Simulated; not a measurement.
# K4Sn3P4: what a guessed cell relaxes into, part 4 of 4

The task: take a trial cell of K4Sn3P4 to zero force and stress.

DFT PBE, scalar-relativistic, plane waves, PAW. Earlier steps stand in the parts before.

**5. Variant: xc pbesol**

Contents of input.yaml:

```yaml
crystal:
  lattice:
    - [6.8872418165, 0.0, 0.0]
    - [0.0, 6.8872418165, 0.0]
    - [0.0, 0.0, 6.8872418165]
  atoms:
    - { symbol: K, position: [0.3109928724, 0.3109928724, 0.3109928724] }
    - { symbol: K, position: [0.3109928724, 0.6890071276, 0.6890071276] }
    - { symbol: K, position: [0.6890071276, 0.3109928724, 0.6890071276] }
    - { symbol: K, position: [0.6890071276, 0.6890071276, 0.3109928724] }
    - { symbol: Sn, position: [0.0, 0.0, 0.5] }
    - { symbol: Sn, position: [0.5, 0.0, 0.0] }
    - { symbol: Sn, position: [0.0, 0.5, 0.0] }
    - { symbol: P, position: [0.2244352221, 0.2244352221, 0.7755647779] }
    - { symbol: P, position: [0.7755647779, 0.7755647779, 0.7755647779] }
    - { symbol: P, position: [0.2244352221, 0.7755647779, 0.2244352221] }
    - { symbol: P, position: [0.7755647779, 0.2244352221, 0.2244352221] }
basis:
  ecutwfc: 420
kpoints:
  mp_grid: { grid: [6, 6, 6] }
hamiltonian:
  xc: pbesol
scf:
  occupations: { method: gaussian, width: 0.1 }
output:
  forces: true
  eigenvalues: true
  stress: true
relax:
  adjacent_minimum: "off"
  f_tol: 0.01
  max_steps: 80
  cell: { stress_tol: 0.05 }
```

Command:

```sh
$ dft run input.yaml --threads 1 --pin off --max-ram 2560MiB --backend cpu --events-out ev --progress --plain --runs-dir out
```

The program printed:

```text
Warning: RAYON_NUM_THREADS=1 ignored (pool sized by the plan → 1); use --threads N
Engine: dft, aarch64-unknown-linux-gnu
Pseudopotentials: kind: paw
Pseudopotential: K, paw, valence charge 9, recommended cutoff 420 eV (normal), K.paw
Pseudopotential: Sn, paw, valence charge 14, recommended cutoff 420 eV (normal), Sn.paw
Pseudopotential: P, paw, valence charge 5, recommended cutoff 420 eV (normal), P.paw
Functional definition: PBEsol
  exchange = pbesol_x
  correlation = pbesol_c
Crystal: 11 atoms, lattice volume = 326.690 Å³
Basis set: ecut = 420 eV, 6403 PW (Γ), exchange–correlation on 96×96×96 points (8 copies of the dense FFT grid, shifted against one another)
Bands: 60, of which v1, the nominal top of the filled ones, is band 49 counted from 1 (48 counted from 0)
Symmetry: 24 space group operations
Space group: P-43m (ITA 215), of the structure as read, at distance tolerance 6.9e-5 Å
k-points: 20 of 216 (time reversal used)
Non-local potential: K, projectors of the file, l = 0: 3, l = 1: 2, l = 2: 2
Non-local potential: Sn, projectors of the file, l = 0: 2, l = 1: 2, l = 2: 2, l = 3: 2
Non-local potential: P, projectors of the file, l = 0: 2, l = 1: 2, l = 2: 2
PAW form: soft (Blöchl's): semilocal exchange-correlation on the pseudo side does not see the compensation charge
PAW frozen core: K, regenerated for the run's functional, and the local potential with it (the file was generated under x = pbe(κ = 0.804, μ = 0.2195149727645171), c = pbe(β = 0.06672455060314922))
PAW frozen core: Sn, regenerated for the run's functional, and the local potential with it (the file was generated under x = pbe(κ = 0.804, μ = 0.2195149727645171), c = pbe(β = 0.06672455060314922))
PAW frozen core: P, regenerated for the run's functional, and the local potential with it (the file was generated under x = pbe(κ = 0.804, μ = 0.2195149727645171), c = pbe(β = 0.06672455060314922))
PAW one-centre angular grid: K, 110 points (default); XC on 64 Gauss nodes
PAW one-centre angular grid: Sn, 590 points (default); XC on 64 Gauss nodes
PAW one-centre angular grid: P, 110 points (default); XC on 64 Gauss nodes
Initial density: superposition of atomic densities (neutral atoms: chi_scale 0, normalization atom), corrected by the library's trained network
Initial wavefunctions: pseudopotential atomic-orbital guess
Functional: x = pbesol(κ = 0.804, μ = 0.12345679012345678), c = pbesol(β = 0.046)
SCF iter   1: F=—  HF=-26873.499101 eV  |F-HF|=—  |Δ(HF+E_count)|=         —  Δρ=3.18e-3  dr2=6.74e-2  ethr=1.77e-3  ⟨swp⟩=10.1  Hψ=5392  notcnv=0  defer=1
preconditioner: auto → LDOS  [metal: Δε(μ)=0.020 eV  Ē_g=10.413 eV  σ=0.100 eV  W_gap=0.11  n_scr=56 (ndim 8)  ℏωp=15.9 eV  f_vac=0.034  D(μ)=7.26/eV (n_scr^D=32)  β→1.0]
SCF iter   2: F=—  HF=-26873.484538 eV  |F-HF|=—  |Δ(HF+E_count)|=   1.46e-2  Δρ=1.35e-3  dr2=7.85e-3  ethr=6.88e-5  ⟨swp⟩=3.1  Hψ=3010  notcnv=0  defer=35
SCF iter   3: F=—  HF=-26873.483374 eV  |F-HF|=—  |Δ(HF+E_count)|=   1.16e-3  Δρ=7.02e-4  dr2=2.58e-3  ethr=8.01e-6  ⟨swp⟩=2.0  Hψ=2105  notcnv=0  defer=35
SCF iter   4: F=—  HF=-26873.482766 eV  |F-HF|=—  |Δ(HF+E_count)|=   6.08e-4  Δρ=2.74e-4  dr2=3.10e-4  ethr=2.63e-6  ⟨swp⟩=2.0  Hψ=1722  notcnv=0  defer=35
SCF iter   5: F=—  HF=-26873.482670 eV  |F-HF|=—  |Δ(HF+E_count)|=   9.60e-5  Δρ=7.03e-5  dr2=4.92e-5  ethr=3.16e-7  ⟨swp⟩=2.0  Hψ=2033  notcnv=0  defer=35
SCF iter   6: F=—  HF=-26873.482712 eV  |F-HF|=—  |Δ(HF+E_count)|=   4.28e-5  Δρ=1.82e-5  dr2=3.25e-6  ethr=5.02e-8  ⟨swp⟩=2.0  Hψ=1740  notcnv=0  defer=31
SCF iter   7: F=—  HF=-26873.482713 eV  |F-HF|=—  |Δ(HF+E_count)|=   5.70e-7  Δρ=7.03e-6  dr2=2.52e-7  ethr=3.32e-9  ⟨swp⟩=2.1  Hψ=2033  notcnv=0  defer=31
SCF iter   8: F=-26873.482713 eV  HF=-26873.482713 eV  |F-HF|=6.62e-10  |Δ(HF+E_count)|=   2.05e-8  Δρ=1.33e-6  dr2=9.14e-9  ethr=1.02e-10  ⟨swp⟩=13.2  Hψ=5836  notcnv=0
SCF 1 converged in 8 iterations: F = -26873.482713 eV  dr2 = 9.14e-9
relax step   1: F+E_penalty+E_count = -26873.48271297 eV  Δ(F+E_penalty+E_count) = +0.000e0 eV  max|allowed force component| = 3.262e-2 eV/Å  Δτ_max = 0.0000 Å  P = -1.757 GPa  Ω = 326.690 Å³  (8 SCF iters, dr2 threshold 1.00e-7 eV, accepted)
Crystal: 11 atoms, lattice volume = 310.600 Å³
Basis set: ecut = 420 eV, 6043 PW (Γ), exchange–correlation on 96×96×96 points (8 copies of the dense FFT grid, shifted against one another)
Initial density: handed on by an earlier stage of this run
Initial wavefunctions: those handed on with the density
iter 1 solved again at ethr=1.83e-5 eV; its pass at ethr=3.10e-3 eV (dr2=1.79e-2 eV) is discarded
SCF iter   1: F=—  HF=-26873.594353 eV  |F-HF|=—  |Δ(HF+E_count)|=         —  Δρ=1.24e-3  dr2=1.84e-2  ethr=1.83e-5  ⟨swp⟩=2.1  Hψ=6653  notcnv=0
preconditioner: auto → LDOS  [metal: Δε(μ)=0.003 eV  Ē_g=10.569 eV  σ=0.100 eV  W_gap=0.01  n_scr=56 (ndim 8)  ℏωp=16.3 eV  f_vac=0.022  D(μ)=7.56/eV (n_scr^D=56)  β→1.0]
SCF iter   2: F=—  HF=-26873.590747 eV  |F-HF|=—  |Δ(HF+E_count)|=   3.61e-3  Δρ=9.60e-4  dr2=5.83e-3  ethr=1.83e-5  ⟨swp⟩=2.9  Hψ=2323  notcnv=0
SCF iter   3: F=—  HF=-26873.589445 eV  |F-HF|=—  |Δ(HF+E_count)|=   1.30e-3  Δρ=2.53e-4  dr2=4.74e-4  ethr=5.95e-6  ⟨swp⟩=2.0  Hψ=1812  notcnv=0
SCF iter   4: F=—  HF=-26873.589406 eV  |F-HF|=—  |Δ(HF+E_count)|=   3.89e-5  Δρ=1.07e-4  dr2=4.82e-5  ethr=4.84e-7  ⟨swp⟩=2.0  Hψ=1810  notcnv=0
SCF iter   5: F=—  HF=-26873.589388 eV  |F-HF|=—  |Δ(HF+E_count)|=   1.74e-5  Δρ=2.25e-5  dr2=2.12e-6  ethr=4.92e-8  ⟨swp⟩=2.0  Hψ=1822  notcnv=0
SCF iter   6: F=-26873.589388 eV  HF=-26873.589388 eV  |F-HF|=1.10e-8  |Δ(HF+E_count)|=   8.36e-8  Δρ=5.36e-6  dr2=9.72e-8  ethr=1.12e-9  ⟨swp⟩=9.0  Hψ=5341  notcnv=0
SCF 2 converged in 6 iterations: F = -26873.589388 eV  dr2 = 9.72e-8
relax step   2: F+E_penalty+E_count = -26873.58938829 eV  Δ(F+E_penalty+E_count) = -1.067e-1 eV  max|allowed force component| = 7.346e-3 eV/Å  Δτ_max = 0.0108 Å  P = -0.249 GPa  Ω = 310.600 Å³  energy of the carried Pulay correction = +1.552e-3 eV  (6 SCF iters, dr2 threshold 1.10e-6 eV, accepted)
Crystal: 11 atoms, lattice volume = 308.010 Å³
Basis set: ecut = 420 eV, 6031 PW (Γ), exchange–correlation on 96×96×96 points (8 copies of the dense FFT grid, shifted against one another)
iter 1 solved again at ethr=1.90e-6 eV; its pass at ethr=3.10e-3 eV (dr2=1.86e-3 eV) is discarded
SCF iter   1: F=—  HF=-26873.592194 eV  |F-HF|=—  |Δ(HF+E_count)|=         —  Δρ=3.89e-4  dr2=2.21e-3  ethr=1.90e-6  ⟨swp⟩=3.0  Hψ=5650  notcnv=0
preconditioner: auto → LDOS  [metal: Δε(μ)=0.010 eV  Ē_g=10.576 eV  σ=0.100 eV  W_gap=0.06  n_scr=56 (ndim 8)  ℏωp=16.4 eV  f_vac=0.022  D(μ)=7.56/eV (n_scr^D=56)  β→1.0]
SCF iter   2: F=—  HF=-26873.591914 eV  |F-HF|=—  |Δ(HF+E_count)|=   2.80e-4  Δρ=4.42e-4  dr2=1.14e-3  ethr=1.90e-6  ⟨swp⟩=2.0  Hψ=1815  notcnv=0
SCF iter   3: F=—  HF=-26873.591606 eV  |F-HF|=—  |Δ(HF+E_count)|=   3.08e-4  Δρ=8.14e-5  dr2=4.69e-5  ethr=1.16e-6  ⟨swp⟩=2.0  Hψ=1807  notcnv=0
SCF iter   4: F=—  HF=-26873.591658 eV  |F-HF|=—  |Δ(HF+E_count)|=   5.19e-5  Δρ=2.15e-5  dr2=2.95e-6  ethr=4.79e-8  ⟨swp⟩=2.2  Hψ=1818  notcnv=0
SCF iter   5: F=—  HF=-26873.591657 eV  |F-HF|=—  |Δ(HF+E_count)|=   8.14e-7  Δρ=6.80e-6  dr2=1.72e-7  ethr=3.01e-9  ⟨swp⟩=2.9  Hψ=2643  notcnv=0
SCF iter   6: F=-26873.591657 eV  HF=-26873.591657 eV  |F-HF|=3.78e-10  |Δ(HF+E_count)|=   2.88e-8  Δρ=1.58e-6  dr2=1.70e-8  ethr=1.59e-10  ⟨swp⟩=8.3  Hψ=4962  notcnv=0
SCF 3 converged in 6 iterations: F = -26873.591657 eV  dr2 = 1.70e-8
relax step   3: F+E_penalty+E_count = -26873.59165740 eV  Δ(F+E_penalty+E_count) = -2.269e-3 eV  max|allowed force component| = 3.864e-3 eV/Å  Δτ_max = 0.0046 Å  P = +0.022 GPa  Ω = 308.010 Å³  energy of the carried Pulay correction = +1.809e-3 eV  (6 SCF iters, dr2 threshold 1.55e-7 eV, accepted)
Initial wavefunctions: pseudopotential atomic-orbital guess (no wavefunctions were taken with the density)
iter 1 solved again at ethr=2.81e-7 eV; its pass at ethr=3.10e-3 eV (dr2=2.75e-4 eV) is discarded
SCF iter   1: F=—  HF=-26873.590178 eV  |F-HF|=—  |Δ(HF+E_count)|=         —  Δρ=3.55e-5  dr2=5.43e-7  ethr=2.81e-7  ⟨swp⟩=4.2  Hψ=8658  notcnv=0
preconditioner: auto → LDOS  [metal: Δε(μ)=0.009 eV  Ē_g=10.573 eV  σ=0.100 eV  W_gap=0.05  n_scr=56 (ndim 8)  ℏωp=16.4 eV  f_vac=0.023  D(μ)=7.55/eV (n_scr^D=56)  β→1.0]
SCF iter   2: F=—  HF=-26873.590139 eV  |F-HF|=—  |Δ(HF+E_count)|=   3.82e-5  Δρ=9.64e-6  dr2=2.03e-7  ethr=5.54e-10  ⟨swp⟩=3.0  Hψ=2423  notcnv=0
SCF iter   3: F=—  HF=-26873.590139 eV  |F-HF|=—  |Δ(HF+E_count)|=   1.25e-7  Δρ=2.54e-6  dr2=1.14e-8  ethr=2.07e-10  ⟨swp⟩=2.0  Hψ=2108  notcnv=0
SCF iter   4: F=—  HF=-26873.590139 eV  |F-HF|=—  |Δ(HF+E_count)|=   2.38e-9  Δρ=4.31e-7  dr2=6.94e-10  ethr=1.16e-11  ⟨swp⟩=2.1  Hψ=2150  notcnv=0
SCF iter   5: F=—  HF=-26873.590139 eV  |F-HF|=—  |Δ(HF+E_count)|=  1.60e-10  Δρ=1.34e-7  dr2=1.21e-10  ethr=1.00e-12  ⟨swp⟩=9.6  Hψ=5361  notcnv=0
SCF iter   6: F=-26873.590139 eV  HF=-26873.590139 eV  |F-HF|=0.00e0  |Δ(HF+E_count)|=  7.28e-12  Δρ=7.06e-8  dr2=2.07e-11  ethr=1.00e-12  ⟨swp⟩=5.0  Hψ=3671  notcnv=0
SCF 4 converged in 6 iterations: F = -26873.590139 eV  dr2 = 2.07e-11
relax step   4: F+E_penalty+E_count = -26873.59013927 eV  Δ(F+E_penalty+E_count) = +1.518e-3 eV  max|allowed force component| = 3.844e-3 eV/Å  Δτ_max = 0.0000 Å  P = +0.018 GPa  Ω = 308.010 Å³  stress off target by 1.76e-2 GPa  SCF on the basis re-selected at this cell (its energy is not comparable with the rows above)  (6 SCF iters)
basis re-selected at this cell: Δ(F+E_penalty+E_count) = +1.518e-3 eV, ΔP = -0.004 GPa vs the last step (what re-selecting the basis moved, of the pressure what is left beyond the Pulay correction that the steps carried, after the strain that the cell walked since its last selection, with what the two solves' SCF thresholds leave and, on support functions, any second-order correction that the steps lacked; it is no measure of the basis error at this ecutwfc). This SCF's stress stands 1.76e-2 GPa from its target on what of the cell is left free (relax.cell.stress_tol is 5.00e-2 GPa) and its largest allowed force component is 3.84e-3 eV/Å (relax.f_tol is 1.00e-2 eV/Å): within both
SCF converged after 6 iterations
Free energy (F): -26873.590139 eV
Harris-Foulkes:  -26873.590139 eV  (|F-HF|=0.00e0)
Internal energy: -26873.552404 eV  (E = F + TS)
E sigma→0 (E₀):  -26873.571272 eV
Entropy (-TS):   -0.037735 eV (-3.430 meV/atom)
Fermi energy:    6.601005 eV
--- Per-component energies (eV) ---
  E_band       = -757.485934
  E_kinetic    = 1850.681114
  E_local      = -6010.243269  (includes V_loc(G=0)·N_el)
  E_nonlocal   = 99.229112
  E_hartree    = 2847.241922
  E_xc         = -1913.264272
  E_vxc        = -1184.911359  (∫ρ·V_xc dr)
  E_paw        = -17455.470513  (= ΣΔE_a)
  E_vpaw       = -1206.725452  (= ΣTr[D̂ρ^β])
  E_aug_tail   = -0.000001  (compensation charges beyond the density's cutoff)
  E_ewald      = -6293.196941
  E_core_change = 1.470444  (= ΣΔE_core)
  E_smearing   = -0.037735  (= −TS)
  E_closure    = 0.000000  (closes the sum)
  Σ components = -26873.590139   (vs F -26873.590139, Δ=0.00e0)
--- Forces (eV/Å), atoms counted from 1 ---
  atom   1  K      0.00216030     0.00216030     0.00216030
  atom   2  K      0.00216030    -0.00216030    -0.00216030
  atom   3  K     -0.00216030     0.00216030    -0.00216030
  atom   4  K     -0.00216030    -0.00216030     0.00216030
  atom   5  Sn     0.00000000    -0.00000000     0.00000000
  atom   6  Sn    -0.00000000    -0.00000000     0.00000000
  atom   7  Sn     0.00000000    -0.00000000     0.00000000
  atom   8  P     -0.00384428    -0.00384428     0.00384428
  atom   9  P      0.00384428     0.00384428     0.00384428
  atom  10  P     -0.00384428     0.00384428    -0.00384428
  atom  11  P      0.00384428    -0.00384428    -0.00384428
  max |Σ_I F_I| component: 1.13e-16 eV/Å
--- Stress (GPa, compression-positive) ---
        0.017620      -0.000000       0.000000
       -0.000000       0.017620      -0.000000
        0.000000       0.000000       0.017620
  P = ⅓ Tr σ = 0.0176 GPa (0.176 kbar)
--- Band table (eV; the first three rows and the last of 20) ---
  k-point 0: bands = ["-24.1108", "-24.0710", "-24.0710", "-24.0710", "-15.1068", "-15.1068", "-15.1068", "-15.0825", "-15.0825", "-15.0788", "-15.0788", "-15.0788", "-15.0785", "-15.0685", "-15.0685", "-15.0685", "-15.0427", "-15.0397", "-15.0397", "-8.0112", "-7.8155", "-7.8155", "-7.8022", "-7.8022", "-7.8022", "-7.6547", "-7.6547", "-7.6547", "-7.6263", "-7.6263", "-7.6263", "-4.3263", "-2.8829", "-2.8829", "-2.8829", "-1.0409", "-1.0409", "2.1240", "3.5034", "3.5034", "3.5034", "3.9246", "3.9246", "3.9246", "4.6357", "5.8132", "5.8132", "5.8132", "6.5582", "6.5582", "6.6665", "6.6665", "6.6665", "8.7715", "8.9780", "8.9780", "8.9780", "10.7473", "10.7475", "10.7475"]
  k-point 1: bands = ["-24.1104", "-24.0713", "-24.0710", "-24.0710", "-15.1068", "-15.1068", "-15.1068", "-15.0824", "-15.0822", "-15.0788", "-15.0787", "-15.0781", "-15.0781", "-15.0691", "-15.0691", "-15.0685", "-15.0425", "-15.0399", "-15.0397", "-8.0074", "-7.8187", "-7.8103", "-7.8103", "-7.8088", "-7.7959", "-7.6617", "-7.6511", "-7.6511", "-7.6411", "-7.6237", "-7.6237", "-4.2558", "-3.0238", "-2.8685", "-2.8685", "-1.0414", "-0.8397", "1.8245", "3.4443", "3.4443", "3.4606", "3.8870", "3.8870", "3.9362", "4.8774", "5.7470", "5.7505", "5.7505", "6.4747", "6.7600", "6.8000", "6.8992", "6.8992", "8.7676", "8.9149", "9.1627", "9.1627", "10.2419", "10.3236", "10.3236"]
  k-point 2: bands = ["-24.1098", "-24.0720", "-24.0710", "-24.0710", "-15.1068", "-15.1068", "-15.1068", "-15.0824", "-15.0816", "-15.0793", "-15.0789", "-15.0765", "-15.0765", "-15.0707", "-15.0707", "-15.0685", "-15.0421", "-15.0403", "-15.0397", "-7.9990", "-7.8251", "-7.8251", "-7.8218", "-7.7930", "-7.7844", "-7.6779", "-7.6736", "-7.6454", "-7.6454", "-7.6185", "-7.6185", "-4.0672", "-3.3229", "-2.8394", "-2.8394", "-1.0423", "-0.3659", "1.1987", "3.3031", "3.3031", "3.3824", "3.8667", "3.8667", "3.9914", "5.1126", "5.6061", "5.6061", "5.7639", "6.5525", "6.9114", "7.2676", "7.5059", "7.5059", "8.3004", "9.1166", "9.3812", "9.3812", "9.4758", "9.6927", "9.6927"]
  k-point 19: bands = ["-24.1077", "-24.0720", "-24.0720", "-24.0720", "-15.1068", "-15.1066", "-15.1066", "-15.0820", "-15.0820", "-15.0820", "-15.0752", "-15.0752", "-15.0752", "-15.0713", "-15.0713", "-15.0713", "-15.0405", "-15.0405", "-15.0405", "-8.0105", "-7.9113", "-7.9113", "-7.9113", "-7.7209", "-7.7209", "-7.6387", "-7.6387", "-7.6387", "-7.6322", "-7.6322", "-7.6322", "-3.2949", "-3.2949", "-3.2949", "-3.0083", "-0.3234", "-0.3234", "-0.3234", "3.5417", "3.8552", "3.8552", "4.1996", "4.1996", "4.1996", "4.7558", "4.7558", "4.7558", "5.7405", "5.7405", "5.7405", "7.9638", "7.9638", "7.9638", "9.4928", "9.6809", "9.6809", "9.8961", "9.8961", "9.8961", "10.6754"]
--- Relaxed structure (3 steps of the walk, 3 accepted, 1 SCFs on fresh bases) ---
  F+E_penalty+E_count = -26873.59013927 eV   max|allowed force component| = 3.844e-3 eV/Å   (the final SCF, on the basis selected at the relaxed cell)
  cell:  # Å, volume = 308.0099 Å³
    - [6.753385675057943, -2.5679065925163143e-34, -1.2839532962581571e-33]
    - [-2.5679065925163143e-34, 6.753385675057943, 2.062349982114665e-33]
    - [-1.2839532962581571e-33, 2.062349982114665e-33, 6.753385675057943]
  atoms:
    - { symbol: K, position: [0.3104727945022263, 0.3104727945022263, 0.3104727945022263] }
    - { symbol: K, position: [0.3104727945022263, 0.6895272054977737, 0.6895272054977737] }
    - { symbol: K, position: [0.6895272054977737, 0.3104727945022263, 0.6895272054977737] }
    - { symbol: K, position: [0.6895272054977737, 0.6895272054977737, 0.3104727945022263] }
    - { symbol: Sn, position: [3.1484364898820433e-20, -5.724429981603529e-21, 0.5] }
    - { symbol: Sn, position: [0.5, -5.72442998160377e-21, 5.724429981603956e-21] }
    - { symbol: Sn, position: [3.148436489882041e-20, 0.5, 5.7244299816034525e-21] }
    - { symbol: P, position: [0.22416230528142136, 0.22416230528142136, 0.7758376947185787] }
    - { symbol: P, position: [0.7758376947185787, 0.7758376947185787, 0.7758376947185787] }
    - { symbol: P, position: [0.22416230528142136, 0.7758376947185787, 0.22416230528142136] }
    - { symbol: P, position: [0.7758376947185787, 0.22416230528142136, 0.22416230528142136] }
```

Run time: 2.3 min. Hardware: 1 thread of Arm Neoverse V2, shared host; peak memory 0.63 GiB.

```
    run     ending   energy change  pressure (GPa)  gap (eV)  force (eV/Å)  cycles     time
 step 4  converged               -             0.0      0.00          0.01       -  1.9 min
variant  converged  not comparable             0.0      0.00          0.01       -  2.3 min
```

After a change of functional the difference of the totals has no physical meaning; the final volume goes from 326.20 to 308.01 Å³.

**6. Summary of results**

The summary covers parts 1 to 4. Changes of volume or cell count from the first structure of part 1.

| quantity | value |
| --- | --- |
| symmetry at the end (tolerance 0.05 Å) | space group P-43m (No. 215) |
| conventional cell | a = 6.884 Å, b = 6.884 Å, c = 6.884 Å, α = 90.00°, β = 90.00°, γ = 90.00° |
| volume | 29.65 Å³/atom |
| energy over the elements, grey Sn, black P | -0.01 eV/atom |
| gap on the mesh | none (metal) |

In words: The space group P-43m (No. 215) is kept, and the volume per atom grows by 78.4 % from the first guess. The formation energy of this structure is too near zero to say whether it is bound against the elements. No finished test with a distortion of lower symmetry is shown, so the end may be a saddle point.
